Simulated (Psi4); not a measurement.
# CuF (fluorocopper): wB97X/def2-TZVPP

Aim: the energy change on altering one bond length of CuF (fluorocopper) at wB97X/def2-TZVPP, from 2 runs. 

The calculation is run with Psi4 1.11.

5 further runs of the same task are left out: 5 that didn't finish.

**What was measured.**

From NIST CCCBDB, for the gas: dipole moment 5.77 D.

The runs below are set against these values where they give the same quantity.

## Step 1: The structure to begin with

CuF has 2 atoms, charge 0, and is taken as a singlet. SMILES: `[F][Cu]`. The coordinates come from a PBE0-D4/def2-TZVP relaxation.

Bond lengths: F1–Cu2 1.765 Å.

## Step 2: A single-point energy at wB97X/def2-TZVPP

The input, run.py:

```python
import numpy as np
from ase.calculators.psi4 import Psi4
from ase import Atoms

mol = Atoms(['F', 'Cu'], positions=[
    [0.751010, -0.268940, 0.377080],
    [-0.751010, 0.268940, -0.377080],
])
calc = Psi4(atoms=mol, method='wb97x', basis='def2-TZVPP', memory='2200MB', num_threads=1, charge=0, multiplicity=1, label='cuf')
calc.psi4.set_options({'puream': True, 'e_convergence': 1e-09, 'd_convergence': 1e-08, 'scf_type': 'pk', 'dft_radial_points': 99, 'dft_spherical_points': 590})
mol.calc = calc

print(f'energy: {mol.get_potential_energy():.6f} eV')
```

Launch:

```bash
$ python run.py
```

cuf.dat:

```text
[...]
  Running in c1 symmetry.
[...]
  Nuclear repulsion =   78.265944935116735
[...]
  Multiplicity = 1
[...]
  Nalpha       = 19
  Nbeta        = 19
[...]
    Number of basis functions: 95
[...]
   @RKS iter   1: -1737.59964471378498   -2.76340e-01   4.40440e-02 DIIS/ADIIS
[...]
   @RKS iter  15: -1740.42511619427523   -1.50067e-11   1.74992e-09 DIIS
[...]
    Orbital Energies [Eh]
    ---------------------
    Doubly Occupied:
       1A   -322.870678     2A    -38.858734     3A    -34.064560
       4A    -34.064560     5A    -34.063799     6A    -24.624395
       7A     -4.422144     8A     -2.921156     9A     -2.917717
      10A     -2.917717    11A     -1.168240    12A     -0.489492
      13A     -0.458595    14A     -0.458595    15A     -0.413177
      16A     -0.413177    17A     -0.382640    18A     -0.382640
      19A     -0.372467
[...]
  @RKS Final Energy: -1740.42511619427523
   => Energetics <=
    Nuclear Repulsion Energy =             78.2659449351167353
    One-Electron Energy =               -2583.6139776386962694
    Two-Electron Energy =                 825.4717957245936759
    DFT Exchange-Correlation Energy =     -60.5488792152894675
    Empirical Dispersion Energy =           0.0000000000000000
    VV10 Nonlocal Energy =                  0.0000000000000000
    Total Energy =                      -1740.4251161942752333
[...]
 Multipole Moments:
 ------------------------------------------------------------------------------------
     Multipole            Electronic (a.u.)      Nuclear  (a.u.)        Total (a.u.)
 ------------------------------------------------------------------------------------
 L = 1.  Multiply by 2.5417464519 to convert [e a0] to [Debye]
 Dipole X            :         -2.3372987            0.5339746           -1.8033241
 Dipole Y            :          0.8369970           -0.1912187            0.6457783
 Dipole Z            :         -1.1735511            0.2681071           -0.9054439
 Magnitude           :                                                    2.1186873
[...]
```

On the terminal:

```text
energy: -47359.379683 eV
```

It took 22 s on 1 thread of Intel Xeon at 2.50GHz (Skylake/Cascade Lake), shared host; peak memory 0.77 GiB.

## Step 3: The distorted shape: energy and forces at wB97X/def2-TZVPP

The input, cuf.xyz:

```xyz
2
CuF
F      1.501988    -0.537869     0.754144
Cu    -0.751010     0.268940    -0.377080
```

The input, job.py:

```python
import psi4

psi4.set_memory(2200000000)
psi4.set_num_threads(1)
psi4.set_output_file('run.log', False)

with open('cuf.xyz') as f:
    atoms = ''.join(f.readlines()[2:])
m = psi4.geometry('0 1\n' + atoms + 'symmetry c1')

psi4.set_options({
    'puream': True,
    'e_convergence': 1e-09,
    'd_convergence': 1e-08,
    'scf_type': 'pk',
    'dft_radial_points': 99,
    'dft_spherical_points': 590,
})

e_tot, wfn = psi4.gradient('wb97x/def2-TZVPP', molecule=m, return_wfn=True)
psi4.oeprop(wfn, 'MAYER_INDICES', 'LOWDIN_CHARGES', 'QUADRUPOLE')
print('gradient / Eh bohr^-1')
print(e_tot.np.round(6))
print(f'energy = {wfn.energy():.10f} Eh')
```

Launch:

```bash
$ python job.py
```

run.log:

```text
[...]
  Running in c1 symmetry.
[...]
  Nuclear repulsion =   52.178034387859107
[...]
  Multiplicity = 1
[...]
  Nalpha       = 19
  Nbeta        = 19
[...]
    Number of basis functions: 95
[...]
   @RKS iter   1: -1737.60843724737560   -7.33756e-01   4.35633e-02 DIIS/ADIIS
[...]
   @RKS iter  15: -1740.34195389558386   -9.32232e-12   4.35498e-09 DIIS
[...]
    Orbital Energies [Eh]
    ---------------------
    Doubly Occupied:
       1A   -322.908254     2A    -38.887975     3A    -34.095142
       4A    -34.095142     5A    -34.093412     6A    -24.552206
       7A     -4.452929     8A     -2.951856     9A     -2.951856
      10A     -2.948937    11A     -1.073878    12A     -0.450755
      13A     -0.450755    14A     -0.448503    15A     -0.448503
      16A     -0.447798    17A     -0.350562    18A     -0.344588
      19A     -0.344588
[...]
  @RKS Final Energy: -1740.34195389558386
   => Energetics <=
    Nuclear Repulsion Energy =             52.1780343878591069
    One-Electron Energy =               -2531.2284694134314122
    Two-Electron Energy =                 799.2247965075290494
    DFT Exchange-Correlation Energy =     -60.5163153775405149
    Empirical Dispersion Energy =           0.0000000000000000
    VV10 Nonlocal Energy =                  0.0000000000000000
    Total Energy =                      -1740.3419538955838561
[...]
  -Total Gradient:
     Atom            X                  Y                   Z
    ------   -----------------  -----------------  -----------------
       1        0.000000000000     0.000000000000     0.051802975563
       2       -0.000000000001     0.000000000000    -0.051969929777
[...]
 Multipole Moments:
 ------------------------------------------------------------------------------------
     Multipole            Electronic (a.u.)      Nuclear  (a.u.)        Total (a.u.)
 ------------------------------------------------------------------------------------
 L = 1.  Multiply by 2.5417464519 to convert [e a0] to [Debye]
 Dipole X            :         -0.0000000           -0.0000000           -0.0000000
 Dipole Y            :         -0.0000000            0.0000000           -0.0000000
 Dipole Z            :         -4.4537460            0.9410199           -3.5127261
 Magnitude           :                                                    3.5127261
 L = 2.  Multiply by 1.3450342976 to convert [e a0^2] to [Debye ang]
 Quadrupole XX       :        -12.2131827            0.0000000          -12.2131827
 Quadrupole XY       :         -0.0000000           -0.0000000           -0.0000000
[...]
```

The script printed:

```text
gradient / Eh bohr^-1
[[ 0.        0.        0.051803]
 [-0.        0.       -0.05197 ]]
energy = -1740.3419538956 Eh
```

It took 47 s on 1 thread of Intel Xeon at 2.50GHz (Skylake/Cascade Lake), shared host; peak memory 0.7 GiB.

## Step 4: Results

Level: wB97X/def2-TZVPP.

| quantity | value |
| --- | --- |
| first shape: total energy | -1740.42512 Eh |
| first shape: dipole moment | 5.39 D |
| first shape: HOMO energy | -10.14 eV |
| first shape: LUMO energy | -0.90 eV |
| first shape: HOMO–LUMO gap | 9.24 eV |
| distorted shape: total energy | -1740.34195 Eh |
| distorted shape: dipole moment | 8.93 D |
| distorted shape: HOMO energy | -9.38 eV |
| distorted shape: LUMO energy | -2.28 eV |
| distorted shape: HOMO–LUMO gap | 7.10 eV |
| distorted shape: largest force on an atom | 2.672 eV/Å |
| energy change with the F1–Cu2 bond stretched from 1.765 to 2.647 Å | 2.263 eV |

In words: With the F1–Cu2 bond stretched from 1.765 to 2.647 Å the energy rises by 2.26 eV (218 kJ/mol). The first shape isn't relaxed at this level, so the change isn't measured from a minimum. Experiment gives 5.77 D for the dipole moment (NIST CCCBDB), so the computed value is 0.38 D (7 %) too low.
